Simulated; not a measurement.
# BGeH (singlet): B3LYP, BHLYP over a scan of the distance B2–H3, cc-pVTZ

Aim: run BGeH (singlet) with these functionals over a scan of the distance B2–H3, and hold them against the top wave-function level at the same points.

The runs use an electronic-structure code, Gaussian basis; cc-pVTZ, all electrons in the functionals.

The runs, in order: B3LYP, BHLYP, at 0.957 Å; 1.075 Å; 1.188 Å; 1.321 Å; 1.431 Å; 1.628 Å; 1.900 Å; 2.151 Å; 2.568 Å; 3.202 Å; 3.985 Å.

28 further runs of the same task are left out: 2 for a mislabelled method, 1 for a known fault of the program, 22 that didn't finish, 3 set aside as unsound or not needed.

## 1. The geometry

The geometry derives from a PBE0/def2-TZVP stationary point (not a proven minimum). One bond is set to the value named and the two fragments are kept rigid. No spin-orbit coupling is included. The filled d shell of Ge may be among the frozen orbitals whatever the setting's name suggests; the logs give the count.

3 atoms, charge 0, spin multiplicity 1.

Atoms are counted from 1 here; the program's logs count them from 0.

Bond lengths: Ge1–B2 1.963 Å, B2–H3 1.188 Å. Angles: Ge1–B2–H3 180.0°.

No dispersion term is added. B3LYP takes the VWN-RPA correlation.

The geometry shown and the zero of energy belong to the point 1.188 Å. The yardstick, UCCSD(T), and other wave-function levels (R restricted, U unrestricted, valence and pair active spaces) come from earlier runs.

## 2. B3LYP, 0.957 Å

The input, in.yaml:

```yaml
crystal:
  periodic: [false, false, false]
  atoms:
    - {symbol: Ge, position_ang: [0.000000, 0.000000, 1.627540]}
    - {symbol: B, position_ang: [0.000000, 0.000000, -0.335270]}
    - {symbol: H, position_ang: [0.000000, 0.000000, -1.292270]}
basis:
  gaussian: {orbitals: cc-pVTZ}
magnetization: {spin_polarized: true, initial_magnetization: 0}
hamiltonian: {xc: {name: B3LYP}}
```

Started as:

```bash
$ dft run in.yaml --threads 1 --pin off --events-out ev --progress --plain --max-ram 2393MiB
```

The program printed:

```text
Functional definition: B3LYP
  name "B3LYP"
  cite "Stephens, Devlin, Chabalowski & Frisch, J. Phys. Chem. 98, 11623 (1994) doi:10.1021/j100096a001"
  cite "Becke, Phys. Rev. A 38, 3098 (1988) doi:10.1103/PhysRevA.38.3098"
  cite "Lee, Yang & Parr, Phys. Rev. B 37, 785 (1988) doi:10.1103/PhysRevB.37.785"
  cite "Vosko, Wilk & Nusair, Can. J. Phys. 58, 1200 (1980) doi:10.1139/p80-159"
  parameter a0 = 0.2
  parameter ax = 0.72
  parameter ac = 0.81
  exchange = (1 - a0 - ax)*slater_x + ax*b88_x + a0*exact_x
  correlation = (1 - ac)*vwn_rpa_c + ac*lyp_c
686 factors; their error is unknown
mean field evaluation 1: about -57204.6260 eV, gradient 2.4e1 eV
mean field evaluation 2: about -57198.9670 eV, gradient 3.3e1 eV
mean field evaluation 4: about -57208.4722 eV, gradient 1.2e0 eV
mean field evaluation 8: about -57208.6395 eV, gradient 2.4e-2 eV
mean field evaluation 16: about -57208.7412 eV, gradient 6.8e-1 eV
mean field evaluation 32: about -57209.0781 eV, gradient 4.2e-2 eV
mean field -57209.24228906 eV, -2102.4008763058 hartree, gradient 3.7e-5 eV, S^2 1.004304; 3 other end points of the search recorded, 0 dependent functions left out
reference -57209.24247594 eV, -2102.4008831735 hartree; 19, 19 occupied and 68, 68 virtual orbitals, 686 factors
Total energy: -57209.24247594 eV, -2102.4008831735 hartree
```

Run time: 8.5 s. Hardware: 1 thread of Arm Neoverse V2, shared host.

From the report: ⟨S²⟩ of the determinant 1.004 (pure singlet: 0.00). The determinant is far from a pure spin state, so its energy mixes those of several spin states (harmless only where they are near-degenerate, as at dissociation).

## 3. B3LYP, 1.075 Å

The input, in.yaml:

```yaml
crystal:
  periodic: [false, false, false]
  atoms:
    - {symbol: Ge, position_ang: [0.000000, 0.000000, 1.666873]}
    - {symbol: B, position_ang: [0.000000, 0.000000, -0.295937]}
    - {symbol: H, position_ang: [0.000000, 0.000000, -1.370937]}
basis:
  gaussian: {orbitals: cc-pVTZ}
magnetization: {spin_polarized: true, initial_magnetization: 0}
hamiltonian: {xc: {name: B3LYP}}
```

Launched as before.

The program printed, cut to the lines that bear on the results:

```text
Functional definition: B3LYP
  name "B3LYP"
  cite "Stephens, Devlin, Chabalowski & Frisch, J. Phys. Chem. 98, 11623 (1994) doi:10.1021/j100096a001"
  cite "Becke, Phys. Rev. A 38, 3098 (1988) doi:10.1103/PhysRevA.38.3098"
  cite "Lee, Yang & Parr, Phys. Rev. B 37, 785 (1988) doi:10.1103/PhysRevB.37.785"
  cite "Vosko, Wilk & Nusair, Can. J. Phys. 58, 1200 (1980) doi:10.1139/p80-159"
[...]
686 factors; their error is unknown
[...]
mean field -57210.01669964 eV, -2102.4293353696 hartree, gradient 4.0e-5 eV, S^2 1.004337; 5 other end points of the search recorded, 0 dependent functions left out
reference -57210.01688806 eV, -2102.4293422939 hartree; 19, 19 occupied and 68, 68 virtual orbitals, 686 factors
Total energy: -57210.01688806 eV, -2102.4293422939 hartree
```

Run time: 8 s. Hardware: 1 thread of Arm Neoverse V2, shared host.

From the report: ⟨S²⟩ of the determinant 1.004 (pure singlet: 0.00). The determinant is far from a pure spin state, so its energy mixes those of several spin states (harmless only where they are near-degenerate, as at dissociation).

## 4. B3LYP, 1.188 Å

The input, in.yaml:

```yaml
crystal:
  periodic: [false, false, false]
  atoms:
    - {symbol: Ge, position_ang: [0.000000, 0.000000, 1.704490]}
    - {symbol: B, position_ang: [0.000000, 0.000000, -0.258320]}
    - {symbol: H, position_ang: [0.000000, 0.000000, -1.446169]}
basis:
  gaussian: {orbitals: cc-pVTZ}
magnetization: {spin_polarized: true, initial_magnetization: 0}
hamiltonian: {xc: {name: B3LYP}}
```

Same command.

The program printed, cut to the lines that bear on the results:

```text
Functional definition: B3LYP
  name "B3LYP"
  cite "Stephens, Devlin, Chabalowski & Frisch, J. Phys. Chem. 98, 11623 (1994) doi:10.1021/j100096a001"
  cite "Becke, Phys. Rev. A 38, 3098 (1988) doi:10.1103/PhysRevA.38.3098"
  cite "Lee, Yang & Parr, Phys. Rev. B 37, 785 (1988) doi:10.1103/PhysRevB.37.785"
  cite "Vosko, Wilk & Nusair, Can. J. Phys. 58, 1200 (1980) doi:10.1139/p80-159"
[...]
686 factors; their error is unknown
[...]
mean field -57210.18821756 eV, -2102.4356385371 hartree, gradient 7.3e-5 eV, S^2 1.004372; 4 other end points of the search recorded, 0 dependent functions left out
reference -57210.18840668 eV, -2102.4356454871 hartree; 19, 19 occupied and 68, 68 virtual orbitals, 686 factors
Total energy: -57210.18840668 eV, -2102.4356454871 hartree
```

Run time: 8 s. Hardware: 1 thread of Arm Neoverse V2, shared host.

From the report: ⟨S²⟩ of the determinant 1.004 (pure singlet: 0.00). The determinant is far from a pure spin state, so its energy mixes those of several spin states (harmless only where they are near-degenerate, as at dissociation).

## 5. B3LYP, 1.321 Å

The input, in.yaml:

```yaml
crystal:
  periodic: [false, false, false]
  atoms:
    - {symbol: Ge, position_ang: [0.000000, 0.000000, 1.748873]}
    - {symbol: B, position_ang: [0.000000, 0.000000, -0.213937]}
    - {symbol: H, position_ang: [0.000000, 0.000000, -1.534937]}
basis:
  gaussian: {orbitals: cc-pVTZ}
magnetization: {spin_polarized: true, initial_magnetization: 0}
hamiltonian: {xc: {name: B3LYP}}
```

Same command.

The program printed, cut to the lines that bear on the results:

```text
Functional definition: B3LYP
  name "B3LYP"
  cite "Stephens, Devlin, Chabalowski & Frisch, J. Phys. Chem. 98, 11623 (1994) doi:10.1021/j100096a001"
  cite "Becke, Phys. Rev. A 38, 3098 (1988) doi:10.1103/PhysRevA.38.3098"
  cite "Lee, Yang & Parr, Phys. Rev. B 37, 785 (1988) doi:10.1103/PhysRevB.37.785"
  cite "Vosko, Wilk & Nusair, Can. J. Phys. 58, 1200 (1980) doi:10.1139/p80-159"
[...]
686 factors; their error is unknown
[...]
mean field -57209.99860442 eV, -2102.4286703825 hartree, gradient 1.2e-5 eV, S^2 1.004415; 5 other end points of the search recorded, 0 dependent functions left out
reference -57209.99879385 eV, -2102.4286773440 hartree; 19, 19 occupied and 68, 68 virtual orbitals, 686 factors
Total energy: -57209.99879385 eV, -2102.4286773440 hartree
```

Run time: 11 s. Hardware: 1 thread of Arm Neoverse V2, shared host.

From the report: ⟨S²⟩ of the determinant 1.004 (pure singlet: 0.00). The determinant is far from a pure spin state, so its energy mixes those of several spin states (harmless only where they are near-degenerate, as at dissociation).

From 1.188 Å: +0.190 eV.

## 6. B3LYP, 1.431 Å

The input, in.yaml:

```yaml
crystal:
  periodic: [false, false, false]
  atoms:
    - {symbol: Ge, position_ang: [0.000000, 0.000000, 1.785540]}
    - {symbol: B, position_ang: [0.000000, 0.000000, -0.177270]}
    - {symbol: H, position_ang: [0.000000, 0.000000, -1.608270]}
basis:
  gaussian: {orbitals: cc-pVTZ}
magnetization: {spin_polarized: true, initial_magnetization: 0}
hamiltonian: {xc: {name: B3LYP}}
```

Same command.

The program printed, cut to the lines that bear on the results:

```text
Functional definition: B3LYP
  name "B3LYP"
  cite "Stephens, Devlin, Chabalowski & Frisch, J. Phys. Chem. 98, 11623 (1994) doi:10.1021/j100096a001"
  cite "Becke, Phys. Rev. A 38, 3098 (1988) doi:10.1103/PhysRevA.38.3098"
  cite "Lee, Yang & Parr, Phys. Rev. B 37, 785 (1988) doi:10.1103/PhysRevB.37.785"
  cite "Vosko, Wilk & Nusair, Can. J. Phys. 58, 1200 (1980) doi:10.1139/p80-159"
[...]
686 factors; their error is unknown
[...]
mean field -57209.67213871 eV, -2102.4166729889 hartree, gradient 1.5e-5 eV, S^2 1.004452; 5 other end points of the search recorded, 0 dependent functions left out
reference -57209.67232870 eV, -2102.4166799710 hartree; 19, 19 occupied and 68, 68 virtual orbitals, 686 factors
Total energy: -57209.67232870 eV, -2102.4166799710 hartree
```

It took 11 s on 1 thread of Arm Neoverse V2, shared host.

From the report: ⟨S²⟩ of the determinant 1.004 (pure singlet: 0.00). The determinant is far from a pure spin state, so its energy mixes those of several spin states (harmless only where they are near-degenerate, as at dissociation).

From 1.188 Å: +0.516 eV.

## 7. B3LYP, 1.628 Å

The input, in.yaml:

```yaml
crystal:
  periodic: [false, false, false]
  atoms:
    - {symbol: Ge, position_ang: [0.000000, 0.000000, 1.851207]}
    - {symbol: B, position_ang: [0.000000, 0.000000, -0.111603]}
    - {symbol: H, position_ang: [0.000000, 0.000000, -1.739603]}
basis:
  gaussian: {orbitals: cc-pVTZ}
magnetization: {spin_polarized: true, initial_magnetization: 0}
hamiltonian: {xc: {name: B3LYP}}
```

The command is unchanged.

The program printed, cut to the lines that bear on the results:

```text
Functional definition: B3LYP
  name "B3LYP"
  cite "Stephens, Devlin, Chabalowski & Frisch, J. Phys. Chem. 98, 11623 (1994) doi:10.1021/j100096a001"
  cite "Becke, Phys. Rev. A 38, 3098 (1988) doi:10.1103/PhysRevA.38.3098"
  cite "Lee, Yang & Parr, Phys. Rev. B 37, 785 (1988) doi:10.1103/PhysRevB.37.785"
  cite "Vosko, Wilk & Nusair, Can. J. Phys. 58, 1200 (1980) doi:10.1139/p80-159"
[...]
686 factors; their error is unknown
[...]
mean field -57208.93232343 eV, -2102.3894852788 hartree, gradient 2.6e-5 eV, S^2 1.004512; 5 other end points of the search recorded, 0 dependent functions left out
reference -57208.93251390 eV, -2102.3894922785 hartree; 19, 19 occupied and 68, 68 virtual orbitals, 686 factors
Total energy: -57208.93251390 eV, -2102.3894922785 hartree
```

It took 10 s on 1 thread of Arm Neoverse V2, shared host.

From the report: ⟨S²⟩ of the determinant 1.005 (pure singlet: 0.00). The determinant is far from a pure spin state, so its energy mixes those of several spin states (harmless only where they are near-degenerate, as at dissociation).

From 1.188 Å: +1.256 eV.

## 8. B3LYP, 1.900 Å

The input, in.yaml:

```yaml
crystal:
  periodic: [false, false, false]
  atoms:
    - {symbol: Ge, position_ang: [0.000000, 0.000000, 1.941873]}
    - {symbol: B, position_ang: [0.000000, 0.000000, -0.020937]}
    - {symbol: H, position_ang: [0.000000, 0.000000, -1.920937]}
basis:
  gaussian: {orbitals: cc-pVTZ}
magnetization: {spin_polarized: true, initial_magnetization: 0}
hamiltonian: {xc: {name: B3LYP}}
```

Launched as before.

The program printed, cut to the lines that bear on the results:

```text
Functional definition: B3LYP
  name "B3LYP"
  cite "Stephens, Devlin, Chabalowski & Frisch, J. Phys. Chem. 98, 11623 (1994) doi:10.1021/j100096a001"
  cite "Becke, Phys. Rev. A 38, 3098 (1988) doi:10.1103/PhysRevA.38.3098"
  cite "Lee, Yang & Parr, Phys. Rev. B 37, 785 (1988) doi:10.1103/PhysRevB.37.785"
  cite "Vosko, Wilk & Nusair, Can. J. Phys. 58, 1200 (1980) doi:10.1139/p80-159"
[...]
686 factors; their error is unknown
[...]
mean field -57207.88104709 eV, -2102.3508515861 hartree, gradient 2.4e-5 eV, S^2 1.004579; 5 other end points of the search recorded, 0 dependent functions left out
reference -57207.88123620 eV, -2102.3508585357 hartree; 19, 19 occupied and 68, 68 virtual orbitals, 686 factors
Total energy: -57207.88123620 eV, -2102.3508585357 hartree
```

Wall time 10 s (1 thread of Arm Neoverse V2, shared host).

From the report: ⟨S²⟩ of the determinant 1.005 (pure singlet: 0.00). The determinant is far from a pure spin state, so its energy mixes those of several spin states (harmless only where they are near-degenerate, as at dissociation).

From 1.188 Å: +2.307 eV.

## 9. B3LYP, 2.151 Å

The input, in.yaml:

```yaml
crystal:
  periodic: [false, false, false]
  atoms:
    - {symbol: Ge, position_ang: [0.000000, 0.000000, -2.025540]}
    - {symbol: B, position_ang: [0.000000, 0.000000, -0.062730]}
    - {symbol: H, position_ang: [0.000000, 0.000000, 2.088270]}
basis:
  gaussian: {orbitals: cc-pVTZ}
magnetization: {spin_polarized: true, initial_magnetization: 0}
hamiltonian: {xc: {name: B3LYP}}
```

The command is unchanged.

The program printed, cut to the lines that bear on the results:

```text
Functional definition: B3LYP
  name "B3LYP"
  cite "Stephens, Devlin, Chabalowski & Frisch, J. Phys. Chem. 98, 11623 (1994) doi:10.1021/j100096a001"
  cite "Becke, Phys. Rev. A 38, 3098 (1988) doi:10.1103/PhysRevA.38.3098"
  cite "Lee, Yang & Parr, Phys. Rev. B 37, 785 (1988) doi:10.1103/PhysRevB.37.785"
  cite "Vosko, Wilk & Nusair, Can. J. Phys. 58, 1200 (1980) doi:10.1139/p80-159"
[...]
686 factors; their error is unknown
[...]
mean field -57207.02868932 eV, -2102.3195280158 hartree, gradient 1.3e-6 eV, S^2 1.004622; 8 other end points of the search recorded, 0 dependent functions left out
reference -57207.02887905 eV, -2102.3195349884 hartree; 19, 19 occupied and 68, 68 virtual orbitals, 686 factors
Total energy: -57207.02887905 eV, -2102.3195349884 hartree
```

Run time: 17 s. Hardware: 1 thread of Arm Neoverse V2, shared host.

From the report: ⟨S²⟩ of the determinant 1.005 (pure singlet: 0.00). The determinant is far from a pure spin state, so its energy mixes those of several spin states (harmless only where they are near-degenerate, as at dissociation).

From 1.188 Å: +3.160 eV.

## 10. B3LYP, 2.568 Å

The input, in.yaml:

```yaml
crystal:
  periodic: [false, false, false]
  atoms:
    - {symbol: Ge, position_ang: [0.000000, 0.000000, -2.164540]}
    - {symbol: B, position_ang: [0.000000, 0.000000, -0.201730]}
    - {symbol: H, position_ang: [0.000000, 0.000000, 2.366270]}
basis:
  gaussian: {orbitals: cc-pVTZ}
magnetization: {spin_polarized: true, initial_magnetization: 0}
hamiltonian: {xc: {name: B3LYP}}
```

Launched as before.

The program printed, cut to the lines that bear on the results:

```text
Functional definition: B3LYP
  name "B3LYP"
  cite "Stephens, Devlin, Chabalowski & Frisch, J. Phys. Chem. 98, 11623 (1994) doi:10.1021/j100096a001"
  cite "Becke, Phys. Rev. A 38, 3098 (1988) doi:10.1103/PhysRevA.38.3098"
  cite "Lee, Yang & Parr, Phys. Rev. B 37, 785 (1988) doi:10.1103/PhysRevB.37.785"
  cite "Vosko, Wilk & Nusair, Can. J. Phys. 58, 1200 (1980) doi:10.1139/p80-159"
[...]
686 factors; their error is unknown
[...]
mean field -57206.16489941 eV, -2102.2877843220 hartree, gradient 3.2e-6 eV, S^2 1.582008; 16 other end points of the search recorded, 0 dependent functions left out
reference -57206.16509543 eV, -2102.2877915255 hartree; 19, 19 occupied and 68, 68 virtual orbitals, 686 factors
Total energy: -57206.16509543 eV, -2102.2877915255 hartree
```

Run time: 29 s. Hardware: 1 thread of Arm Neoverse V2, shared host.

From the report: ⟨S²⟩ of the determinant 1.582 (pure singlet: 0.00). The determinant is far from a pure spin state, so its energy mixes those of several spin states (harmless only where they are near-degenerate, as at dissociation).

From 1.188 Å: +4.023 eV.

## 11. B3LYP, 3.202 Å

The input, in.yaml:

```yaml
crystal:
  periodic: [false, false, false]
  atoms:
    - {symbol: Ge, position_ang: [0.000000, 0.000000, -2.375873]}
    - {symbol: B, position_ang: [0.000000, 0.000000, -0.413063]}
    - {symbol: H, position_ang: [0.000000, 0.000000, 2.788937]}
basis:
  gaussian: {orbitals: cc-pVTZ}
magnetization: {spin_polarized: true, initial_magnetization: 0}
hamiltonian: {xc: {name: B3LYP}}
```

The command is unchanged.

The program printed, cut to the lines that bear on the results:

```text
Functional definition: B3LYP
  name "B3LYP"
  cite "Stephens, Devlin, Chabalowski & Frisch, J. Phys. Chem. 98, 11623 (1994) doi:10.1021/j100096a001"
  cite "Becke, Phys. Rev. A 38, 3098 (1988) doi:10.1103/PhysRevA.38.3098"
  cite "Lee, Yang & Parr, Phys. Rev. B 37, 785 (1988) doi:10.1103/PhysRevB.37.785"
  cite "Vosko, Wilk & Nusair, Can. J. Phys. 58, 1200 (1980) doi:10.1139/p80-159"
[...]
686 factors; their error is unknown
[...]
mean field -57205.79176718 eV, -2102.2740719654 hartree, gradient 1.5e-6 eV, S^2 1.928281; 14 other end points of the search recorded, 0 dependent functions left out
reference -57205.79197324 eV, -2102.2740795381 hartree; 19, 19 occupied and 68, 68 virtual orbitals, 686 factors
Total energy: -57205.79197324 eV, -2102.2740795381 hartree
```

Wall time 33 s (1 thread of Arm Neoverse V2, shared host).

From the report: ⟨S²⟩ of the determinant 1.928 (pure singlet: 0.00). The determinant is far from a pure spin state, so its energy mixes those of several spin states (harmless only where they are near-degenerate, as at dissociation).

From 1.188 Å: +4.396 eV.

## 12. B3LYP, 3.985 Å

The input, in.yaml:

```yaml
crystal:
  periodic: [false, false, false]
  atoms:
    - {symbol: Ge, position_ang: [0.000000, 0.000000, -2.636873]}
    - {symbol: B, position_ang: [0.000000, 0.000000, -0.674063]}
    - {symbol: H, position_ang: [0.000000, 0.000000, 3.310937]}
basis:
  gaussian: {orbitals: cc-pVTZ}
magnetization: {spin_polarized: true, initial_magnetization: 0}
hamiltonian: {xc: {name: B3LYP}}
```

Same command.

The program printed, cut to the lines that bear on the results:

```text
Functional definition: B3LYP
  name "B3LYP"
  cite "Stephens, Devlin, Chabalowski & Frisch, J. Phys. Chem. 98, 11623 (1994) doi:10.1021/j100096a001"
  cite "Becke, Phys. Rev. A 38, 3098 (1988) doi:10.1103/PhysRevA.38.3098"
  cite "Lee, Yang & Parr, Phys. Rev. B 37, 785 (1988) doi:10.1103/PhysRevB.37.785"
  cite "Vosko, Wilk & Nusair, Can. J. Phys. 58, 1200 (1980) doi:10.1139/p80-159"
[...]
686 factors; their error is unknown
[...]
mean field -57205.71098492 eV, -2102.2711032723 hartree, gradient 2.3e-6 eV, S^2 1.999317; 13 other end points of the search recorded, 0 dependent functions left out
reference -57205.71120135 eV, -2102.2711112260 hartree; 19, 19 occupied and 68, 68 virtual orbitals, 686 factors
Total energy: -57205.71120135 eV, -2102.2711112260 hartree
```

Wall time 35 s (1 thread of Arm Neoverse V2, shared host).

From the report: ⟨S²⟩ of the determinant 1.999 (pure singlet: 0.00). The determinant is far from a pure spin state, so its energy mixes those of several spin states (harmless only where they are near-degenerate, as at dissociation).

From 1.188 Å: +4.477 eV.

## 13. BHLYP, 0.957 Å

The input, in.yaml:

```yaml
crystal:
  periodic: [false, false, false]
  atoms:
    - {symbol: Ge, position_ang: [0.000000, 0.000000, 1.627540]}
    - {symbol: B, position_ang: [0.000000, 0.000000, -0.335270]}
    - {symbol: H, position_ang: [0.000000, 0.000000, -1.292270]}
basis:
  gaussian: {orbitals: cc-pVTZ}
magnetization: {spin_polarized: true, initial_magnetization: 0}
hamiltonian: {xc: {name: BHLYP}}
```

Launched as before.

The program printed:

```text
Functional definition: BHLYP
  name "BHLYP"
  cite "Becke, J. Chem. Phys. 98, 1372 (1993) doi:10.1063/1.464304"
  cite "Becke, Phys. Rev. A 38, 3098 (1988) doi:10.1103/PhysRevA.38.3098"
  cite "Lee, Yang & Parr, Phys. Rev. B 37, 785 (1988) doi:10.1103/PhysRevB.37.785"
  parameter a = 0.5
  exchange = (1 - a)*b88_x + a*exact_x
  correlation = lyp_c
736 factors; their error is unknown
mean field evaluation 1: about -57204.2128 eV, gradient 1.5e1 eV
mean field evaluation 2: about -57203.9993 eV, gradient 1.6e1 eV
mean field evaluation 4: about -57205.9368 eV, gradient 6.7e-1 eV
mean field evaluation 8: about -57206.3598 eV, gradient 4.1e-3 eV
mean field evaluation 16: about -57206.4677 eV, gradient 6.9e-1 eV
mean field evaluation 32: about -57205.9360 eV, gradient 9.0e-2 eV
mean field evaluation 64: about -57206.9964 eV, gradient 7.3e-5 eV
mean field -57206.99640978 eV, -2102.3183417644 hartree, gradient 7.3e-5 eV, S^2 1.006077; 6 other end points of the search recorded, 0 dependent functions left out
reference -57206.99653647 eV, -2102.3183464202 hartree; 19, 19 occupied and 68, 68 virtual orbitals, 736 factors
Total energy: -57206.99653647 eV, -2102.3183464202 hartree
```

Wall time 12 s (1 thread of Arm Neoverse V2, shared host).

From the report: ⟨S²⟩ of the determinant 1.006 (pure singlet: 0.00). The determinant is far from a pure spin state, so its energy mixes those of several spin states (harmless only where they are near-degenerate, as at dissociation).

[end of part 1 of 2]
